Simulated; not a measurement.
# Molecular dynamics of Rb$_{11}$Lu$_{4}$O$_{12}$, charge -1

input.yaml

```yaml
crystal:
  lattice:
    - [7.795813, 0.0, 0.0]
    - [0.0, 7.317263, 0.0]
    - [-0.799014, 0.0, 11.633174]
  atoms:
    - { symbol: Rb, position: [0.18700483, 0.28756758, 0.58373492] }
    - { symbol: Rb, position: [0.63618996, 0.57073627, 0.71223474] }
    - { symbol: Rb, position: [0.06448813, 0.68602698, 0.66911338] }
    - { symbol: Rb, position: [0.43126834, 0.01818794, 0.82929383] }
    - { symbol: Rb, position: [0.95105969, 1.12541569, 0.92057616] }
    - { symbol: Rb, position: [0.17709199, 0.18491393, 0.13635199] }
    - { symbol: Rb, position: [0.6015661, 0.81936985, 0.15042051] }
    - { symbol: Rb, position: [0.08084398, 0.74497315, 0.21738178] }
    - { symbol: Rb, position: [0.81569863, 0.18108437, 0.26601131] }
    - { symbol: Rb, position: [0.3863689, 0.42769825, 0.38185456] }
    - { symbol: Rb, position: [0.79941747, 0.62445013, 0.39002927] }
    - { symbol: Lu, position: [0.72920485, 0.05626624, 0.54608065] }
    - { symbol: Lu, position: [0.29805645, 0.60249454, 0.94449228] }
    - { symbol: Lu, position: [0.63882321, 0.41258192, 0.02829008] }
    - { symbol: Lu, position: [0.34245102, 0.92952921, 0.44241538] }
    - { symbol: O, position: [0.73022556, 0.34291458, 0.51112828] }
    - { symbol: O, position: [0.469291, 0.0743469, 0.5929591] }
    - { symbol: O, position: [0.83335506, 0.94380379, 0.69574686] }
    - { symbol: O, position: [0.20141543, 0.40929169, 0.83404938] }
    - { symbol: O, position: [0.53437466, 0.62418968, 0.91234599] }
    - { symbol: O, position: [0.19230342, 0.87717481, 0.98910154] }
    - { symbol: O, position: [0.6502395, 0.13974821, -0.00339525] }
    - { symbol: O, position: [0.40415251, 0.51397278, 0.12306987] }
    - { symbol: O, position: [0.82406866, 0.50428617, 0.16182281] }
    - { symbol: O, position: [0.17469874, 0.13081305, 0.36571165] }
    - { symbol: O, position: [0.6287858, 0.87351913, 0.39844178] }
    - { symbol: O, position: [0.22964609, 0.68780575, 0.4834752] }
total_charge: -1
basis:
  ecutwfc: 420.0
kpoints:
  mp_grid: { grid: [1, 1, 1] }
hamiltonian:
  xc: pbe
scf:
  occupations: { method: fermi_dirac, width: 0.05 }
  lower_state_search: "off"
md:
  timestep: 1
  n_steps: 400
  ensemble: nvt_nose_hoover
  temperature: 2400.0
  initial_velocities: maxwell_boltzmann
  seed: 369269
  nose_hoover: { tau: 100.0, chain_length: 3 }
```

Command:

```bash
$ dft run input.yaml --threads 2 --pin off --max-ram 5120MiB --backend cpu --events-out ev --progress --plain --runs-dir out
```

It goes on from the last frame of an earlier run, with new velocities.

Output, in part (step lines):

```
md step     0: t =     0.00 fs  T =  2400.0 K  F+E_penalty+E_count = -101690.68281760 eV  E_kin = 8.065824 eV  conserved = -101682.61699366 eV  (15 SCF iters)
md step     1: t =     1.00 fs  T =  2371.8 K  F+E_penalty+E_count = -101690.58750979 eV  E_kin = 7.970896 eV  conserved = -101682.61661655 eV  (11 SCF iters)
md step     2: t =     2.00 fs  T =  2337.6 K  F+E_penalty+E_count = -101690.47218366 eV  E_kin = 7.855972 eV  conserved = -101682.61623519 eV  (11 SCF iters)
md step     3: t =     3.00 fs  T =  2299.3 K  F+E_penalty+E_count = -101690.34318331 eV  E_kin = 7.727386 eV  conserved = -101682.61588276 eV  (11 SCF iters)
md step     4: t =     4.00 fs  T =  2258.8 K  F+E_penalty+E_count = -101690.20649290 eV  E_kin = 7.591120 eV  conserved = -101682.61558424 eV  (11 SCF iters)
md step     5: t =     5.00 fs  T =  2217.5 K  F+E_penalty+E_count = -101690.06734600 eV  E_kin = 7.452416 eV  conserved = -101682.61535258 eV  (4 SCF iters)
md step     6: t =     6.00 fs  T =  2176.8 K  F+E_penalty+E_count = -101689.92999873 eV  E_kin = 7.315551 eV  conserved = -101682.61519036 eV  (4 SCF iters)
md step     7: t =     7.00 fs  T =  2137.5 K  F+E_penalty+E_count = -101689.79768670 eV  E_kin = 7.183789 eV  conserved = -101682.61508903 eV  (4 SCF iters)
[... lines left out ...]
md step   400: t =   400.00 fs  T =  2584.5 K  F+E_penalty+E_count = -101687.38683143 eV  E_kin = 8.686038 eV  conserved = -101682.61384528 eV  (11 SCF iters)
```

The steps, from the saved trajectory:

```
time (fs)  T (K)  potential energy less start (eV)  conserved less start (meV/atom)
      0.0   2400                             0.000                             0.00
     13.0   1965                             1.473                             0.08
     26.0   2134                             0.945                            -0.02
     39.0   2021                             1.404                             0.06
     52.0   2359                             0.389                            -0.01
     65.0   1805                             2.395                             0.10
     78.0   1611                             3.205                             0.11
     91.0   2155                             1.650                             0.04
    104.0   2163                             1.989                             0.13
    117.0   2499                             1.295                             0.07
    130.0   2859                             0.569                             0.07
    143.0   2965                             0.677                             0.07
    156.0   2444                             2.763                             0.13
    169.0   2220                             3.764                             0.14
    182.0   2330                             3.633                             0.10
    195.0   2395                             3.638                             0.08
    208.0   2798                             2.488                             0.05
    221.0   2680                             3.038                             0.15
    234.0   2749                             2.888                             0.10
    247.0   2624                             3.339                             0.15
    260.0   2678                             3.152                             0.11
    273.0   2539                             3.587                             0.11
    286.0   1988                             5.406                             0.19
    299.0   2288                             4.403                             0.15
    312.0   2772                             2.790                             0.06
    325.0   2358                             4.166                             0.19
    338.0   2312                             4.300                             0.10
    351.0   2087                             5.057                             0.19
    364.0   2759                             2.816                             0.09
    377.0   2682                             3.063                             0.12
    390.0   2613                             3.249                             0.10
```

All steps were run. The conserved energy stayed within 0.2 meV per atom of its start (net change 0.12 meV per atom), so the integration is sound. A run of 0.4 ps of so small a system gives no equilibrium averages. Limits of this set-up: coarse k mesh, charged cell in a uniform background, uncorrected.

Mean squared displacements from the first frame to the last, about the centre of mass: Rb 1.34 Å², Lu 0.89 Å², O 1.74 Å².

Last frame:

```xyz
27
Lattice="7.7958 0.0000 0.0000 0.0000 7.3173 0.0000 -0.7990 0.0000 11.6332" Properties=species:S:1:pos:R:3
Rb 0.342 2.523 6.767
Rb 3.375 4.173 8.244
Rb -0.838 5.059 9.261
Rb 3.144 0.033 10.171
Rb 6.325 8.330 9.549
Rb 1.726 1.210 0.354
Rb 4.408 7.080 1.886
Rb 1.102 4.883 1.796
Rb 6.900 1.648 3.449
Rb 3.237 2.361 3.507
Rb 5.000 4.829 5.298
Lu 4.258 0.653 6.872
Lu 2.523 4.176 10.892
Lu 5.500 3.121 0.998
Lu 2.019 6.537 4.542
O 5.236 2.421 7.730
O 2.468 1.037 6.008
O 5.178 6.321 7.714
O 1.880 2.486 9.795
O 4.577 4.680 11.061
O 1.719 6.039 11.036
O 6.537 1.389 0.746
O 3.432 2.686 0.951
O 6.003 4.668 2.430
O 1.046 -0.110 2.984
O 4.194 7.096 4.686
O 2.148 4.356 4.750
```

Run time: 9.8 min on 2 threads of AMD EPYC 9R45 96-Core Processor (Zen 5), on a shared host, peak memory 0.8 GiB.
